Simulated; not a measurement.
# InNi2SbO6 (R3): which magnetic order lies lowest, part 2 of 3

Aim: compare the state of InNi2SbO6 (R3) with parallel moments with one other state at the same geometry.

DFT PBE+U (U_eff = 6.2 eV on Ni 3d), scalar-relativistic, plane waves, PAW. The steps go on from the part before.

## 3. Antiferromagnetic, in the cell as typed

File input.yaml:

```yaml
crystal:
  lattice:
    - [2.6551261691, 1.5329378085, 4.7523920186]
    - [-2.6551261691, 1.5329378085, 4.7523920186]
    - [0.0, -3.065875617, 4.7523920186]
  atoms:
    - { symbol: In, position: [0.2057009084, 0.2057009084, 0.2057009084] }
    - { symbol: Ni, position: [0.9975128483, 0.9975128483, 0.9975128483], spin: 2.0 }
    - { symbol: Ni, position: [0.4920442784, 0.4920442784, 0.4920442784], spin: -2.0 }
    - { symbol: Sb, position: [0.6960914646, 0.6960914646, 0.6960914646] }
    - { symbol: O, position: [0.7884711062, 0.0815151954, 0.4141762389] }
    - { symbol: O, position: [0.0815151954, 0.4141762389, 0.7884711062] }
    - { symbol: O, position: [0.4141762389, 0.7884711062, 0.0815151954] }
    - { symbol: O, position: [0.3042351468, 0.8847089373, 0.6119422054] }
    - { symbol: O, position: [0.8847089373, 0.6119422054, 0.3042351468] }
    - { symbol: O, position: [0.6119422054, 0.3042351468, 0.8847089373] }
basis:
  ecutwfc: 420
  ecutrho_ratio: 4
kpoints:
  mp_grid: { grid: [4, 4, 4] }
hamiltonian:
  xc: pbe
  hubbard: { sites: [{ species: Ni, l: d, u_eff: 6.2 }] }
scf:
  occupations: { method: gaussian, width: 0.05 }
  lower_state_search: "off"
output:
  forces: true
  stress: true
  eigenvalues: true
  populations: true
  hubbard: { sites: [{ species: Ni, l: d }] }
magnetization:
  spin_polarized: true
checkpoint:
  read: start.run
  write: ck
  compress: false
  write_wavefunctions: false
  write_every: 100000
```

start.run holds the state that an earlier run reached from these same starting moments.

Launch:

```
$ dft run input.yaml --threads 8 --pin off --max-ram 22528MiB --backend cpu --events-out ev --progress --plain --runs-dir out
```

Log:

```text
Warning: RAYON_NUM_THREADS=8 ignored (pool sized by the plan → 8); use --threads N
In: projections on atomic orbitals take those of the free atom [Kr] 4d10 5s2 5p1, of charge +0.00 (hamiltonian.pseudopotentials.projection_atoms); the dataset's partial waves leave at most 3.8e-6 of an orbital's norm unspanned inside its sphere
Ni: projections on atomic orbitals take those of the free atom [Ne] 3s2 3p6 3d8 4s2, of charge +0.00 (hamiltonian.pseudopotentials.projection_atoms); the dataset's partial waves leave at most 1.6e-6 of an orbital's norm unspanned inside its sphere
Sb: projections on atomic orbitals take those of the free atom [Kr] 4d10 5s2 5p3, of charge +0.00 (hamiltonian.pseudopotentials.projection_atoms); the dataset's partial waves leave at most 3.6e-6 of an orbital's norm unspanned inside its sphere
O: projections on atomic orbitals take those of the free atom [He] 2s2 2p4, of charge +0.00 (hamiltonian.pseudopotentials.projection_atoms); the dataset's partial waves leave at most 1.9e-8 of an orbital's norm unspanned inside its sphere
Engine: dft, aarch64-unknown-linux-gnu
Pseudopotentials: kind: paw
Pseudopotential: In, paw, valence charge 13, recommended cutoff 420 eV (normal), In.paw
Pseudopotential: Ni, paw, valence charge 18, recommended cutoff 420 eV (normal), Ni.paw
Pseudopotential: Sb, paw, valence charge 15, recommended cutoff 420 eV (normal), Sb.paw
Pseudopotential: O, paw, valence charge 6, recommended cutoff 420 eV (normal), O.paw
Functional definition: PBE
  parameter kappa = 0.804
  parameter beta = 0.06672455060314922
  exchange = pbe_x(kappa = kappa, mu = beta*pi^2/3)
  correlation = pbe_c(beta = beta)
Crystal: 10 atoms, lattice volume = 116.057 Å³
Basis set: ecut = 420 eV, 2271 PW (Γ), exchange–correlation on 80×80×80 points (8 copies of the dense FFT grid, shifted against one another)
Bands: 63, of which v1, the nominal top of the filled ones, is band 50 counted from 1 (49 counted from 0)
Symmetry: 3 space group operations
Space group: R3 (ITA 146), of the structure as read, at distance tolerance 4.9e-5 Å
Magnetic group: BNS 146.10 (UNI 1240), of the structure as read, at distance tolerance 4.9e-5 Å
k-points: 14 of 64 (time reversal used)
Non-local potential: In, projectors of the file, l = 0: 2, l = 1: 2, l = 2: 2, l = 3: 2
Non-local potential: Ni, projectors of the file, l = 0: 3, l = 1: 2, l = 2: 3, l = 3: 1
Non-local potential: Sb, projectors of the file, l = 0: 2, l = 1: 2, l = 2: 2, l = 3: 2
Non-local potential: O, projectors of the file, l = 0: 2, l = 1: 2, l = 2: 1
PAW form: soft (Blöchl's): semilocal exchange-correlation on the pseudo side does not see the compensation charge
PAW one-centre angular grid: In, 590 points (default); XC on 64 Gauss nodes
PAW one-centre angular grid: Ni, 590 points (default); XC on 64 Gauss nodes
PAW one-centre angular grid: Sb, 590 points (default); XC on 64 Gauss nodes
PAW one-centre angular grid: O, 110 points (default); XC on 64 Gauss nodes
Initial density: read from a saved state, or passed on in memory by an earlier SCF of this step, an earlier step, the calling program or the single point that the run made first
Stability of the state it starts from, as read at its close in the collinear treatment: not read negative (Ritz values of 1 − χ₀K, real part plus size of imaginary part, from 0.12 to 0.18, by its mixing steps under the symmetry group of the SCF that read it); its run was given moments
Starting moments: Σ|m| = 4 μB on 2 of 10 sites; this step starts from the density that it was given
Initial wavefunctions: pseudopotential atomic-orbital guess
Functional: x = pbe(κ = 0.804, μ = 0.2195149727645171), c = pbe(β = 0.06672455060314922)
iter 1 solved again at ethr=4.82e-8 eV; its pass at ethr=3.10e-3 eV (dr2=4.82e-5 eV) is discarded
SCF iter   1: F=—  HF=-27160.636693 eV  |F-HF|=—  |Δ(HF+E_count)|=         —  Δρ=6.23e-5 (↑6.23e-5 ↓6.08e-5)  dr2=1.08e-5  dr2_m=3.83e-7  M=0.000 μB ∫|m|=3.824 μB  β_m=0.30  ethr=4.82e-8  ⟨swp⟩=3.5  Hψ=12066  notcnv=0
preconditioner: auto → Resta (q_TF=auto, 2.661 Å⁻¹)  ε∞=4.4  [insulator: Δε(μ)=1.515 eV  Ē_g=17.064 eV  σ=0.050 eV  W_gap=1.00  n_scr=34 (ndim 8)  ℏωp=31.6 eV  f_vac=0.038  D(μ)=0.00/eV (n_scr^D=0)  ε∞_Penn≈4.4]
spin=Collinear: Resta preconditioning applied to the charge; magnetization (m = ρ↑ − ρ↓) channel mixes plain (no charge-response kernel on spin).
SCF iter   2: F=—  HF=-27160.636691 eV  |F-HF|=—  |Δ(HF+E_count)|=   2.30e-6  Δρ=3.60e-5 (↑3.60e-5 ↓3.55e-5)  dr2=2.65e-6  dr2_m=1.78e-7  M=0.000 μB ∫|m|=3.824 μB  β_m=0.43  ethr=1.08e-8  ⟨swp⟩=2.0  Hψ=2765  notcnv=0
SCF iter   3: F=—  HF=-27160.636691 eV  |F-HF|=—  |Δ(HF+E_count)|=   4.69e-7  Δρ=1.44e-5 (↑1.44e-5 ↓1.42e-5)  dr2=3.34e-7  dr2_m=4.51e-8  M=0.000 μB ∫|m|=3.824 μB  β_m=0.57  ethr=2.65e-9  ⟨swp⟩=2.2  Hψ=2283  notcnv=0
SCF iter   4: F=-27160.636691 eV  HF=-27160.636691 eV  |F-HF|=2.40e-8  |Δ(HF+E_count)|=   4.41e-8  Δρ=5.46e-6 (↑5.46e-6 ↓4.90e-6)  dr2=5.97e-8  dr2_m=5.89e-9  M=0.000 μB ∫|m|=3.824 μB  ethr=1.00e-10  ⟨swp⟩=5.7  Hψ=6703  notcnv=0
SCF 1 converged in 4 iterations: F = -27160.636691 eV  dr2 = 5.97e-8
SCF converged after 4 iterations
Magnetization: 0.0000 μB (50.0000 up, 50.0000 down)
Absolute magnetization: 3.8285 μB (∫|ρ↑−ρ↓|, with the PAW one-centre terms)
Spin contamination: 1.9860 ħ² per cell (⟨S²⟩ above its minimum at these occupations)
Per-site moments (μB) at R_I (Å): [(0.000970843011411892, 0.8770442072789189), (1.6974272778340556, 0.8512790367708036), (-1.7068284036773398, 0.8612997104166363), (-0.0009587460549333901, 0.8272324914230494), (0.005237348400310133, 0.8272324914230497), (0.005237348400310033, 0.8272324914230494), (0.005237348400309998, 0.8272324914230497), (-0.0028828469455787877, 0.849751986212049), (-0.0028828469455791264, 0.8497519862120484), (-0.0028828469455787886, 0.849751986212049)]
Free energy (F): -27160.636691 eV
Harris-Foulkes:  -27160.636691 eV  (|F-HF|=2.40e-8)
Internal energy: -27160.636691 eV  (E = F + TS)
E sigma→0 (E₀):  -27160.636691 eV
Fermi energy:    10.112078 eV
--- Per-component energies (eV) ---
  E_band       = -1006.509697
  E_kinetic    = 2049.616863
  E_local      = -13154.171017  (includes V_loc(G=0)·N_el)
  E_nonlocal   = 2312.667562
  E_hartree    = 5443.619980
  E_xc         = -956.794503
  E_vxc        = -967.696515  (∫ρ·V_xc dr)
  E_hubbard    = 1.579105  (on-site DFT+U / exact-exchange correction)
  E_vhub       = -47.911114  (the Hubbard potential's part of the band-sum identity)
  E_paw        = -12954.950135  (= ΣΔE_a)
  E_vpaw       = -2086.297852  (= ΣTr[D̂ρ^β])
  E_aug_tail   = 0.015545  (compensation charges beyond the density's cutoff)
  E_ewald      = -9902.220091
  E_smearing   = -0.000000  (= −TS)
  E_closure    = 0.000000  (closes the sum)
  Σ components = -27160.636691   (vs F -27160.636691, Δ=0.00e0)
--- Forces (eV/Å), atoms counted from 1 ---
  atom   1  In     0.00000000    -0.00000000    -0.01009215
  atom   2  Ni    -0.00000000    -0.00000000     0.09584904
  atom   3  Ni    -0.00000000     0.00000000     0.09147727
  atom   4  Sb     0.00000000     0.00000000     0.00323518
  atom   5  O     -0.00961454     0.01607540    -0.02759786
  atom   6  O      0.01872898     0.00028874    -0.02759786
  atom   7  O     -0.00911444    -0.01636414    -0.02759786
  atom   8  O      0.00358210    -0.03256361    -0.03258598
  atom   9  O     -0.02999196     0.01317962    -0.03258598
  atom  10  O      0.02640986     0.01938399    -0.03258598
  max |Σ_I F_I| component: 8.22e-5 eV/Å
--- Stress (GPa, compression-positive) ---
       -0.097919       0.000069       0.000000
       -0.000069      -0.097919      -0.000000
       -0.000000      -0.000000      -0.146978
  P = ⅓ Tr σ = -0.1143 GPa (-1.143 kbar)
--- Band table (eV; the first three rows and the last of 28) ---
[... 4 lines left out ...]
Occupation matrices written to <dir>
--- Löwdin populations: 10 sites ---
  site symbol       q [e]    m [muB]
     0     In     11.9615     0.0021
     1     Ni     16.7145     1.7136
     2     Ni     16.7013    -1.7257
     3     Sb     12.8579    -0.0001
     4      O      6.8831     0.0021
     5      O      6.8831     0.0021
     6      O      6.8831     0.0021
     7      O      6.8737     0.0016
     8      O      6.8737     0.0016
     9      O      6.8737     0.0016
  spilling = 0.004944 (of n_electrons = 100.000000)
--- Occupation matrices: 2 shells (run DFT+U table (all-electron-ortho-atomic); ε = 5.58e-3) ---
  Ni1 d_3D: site group C3 (3)
  Ni1 d_3D up     Tr n = 4.9850  λ = 0.996 0.996 0.997 0.998 0.998  [5× z2 0.20 E(0.80)]
  Ni1 d_3D dn     Tr n = 3.2559  λ = 0.134 0.134 0.995 0.996 0.996  [2× xz 0.32 E(1.00) | 3× z2 0.33 E(0.67)]
  Ni2 d_3D: site group C3 (3)
  Ni2 d_3D up     Tr n = 3.2472  λ = 0.129 0.129 0.996 0.996 0.996  [2× xz 0.33 E(1.00) | 3× z2 0.33 E(0.67)]
  Ni2 d_3D dn     Tr n = 4.9858  λ = 0.996 0.996 0.997 0.998 0.998  [5× z2 0.20 E(0.80)]
  Tr n, λ and their labels are of the run-group-symmetrised matrices; stabiliser: 3 of 6 elements of G0×{1,Θ} (closed), max defect 2.2e-15 at τ = 1.2e-3
```

Run time: 2.9 s. Hardware: 8 threads of Arm Neoverse V2, shared host; peak memory 0.8 GiB.

Read off: volume 11.606 Å³/atom, pressure -0.11 GPa, mesh gap 1.52 eV, moments in the atoms' spheres Ni 1.70, -1.71 μB.

In this order, neighbours among magnetic atoms: 0 of 6 parallel, 12 of 12 parallel (shell by shell, nearest first).

## 4. The orders side by side

```tsv
order	above the lowest (meV/atom)	largest moment (μB)	pressure (GPa)	gap on the mesh (eV)	order kept
ferromagnetic	3.5	1.72	0.0	1.20	yes
antiferromagnetic, in the cell as typed	0.0	1.71	-0.1	1.52	yes
```

The first row is the run of the earlier session that started with parallel moments (-2716.0602 eV/atom).


(Continued in part 3 of 3.)
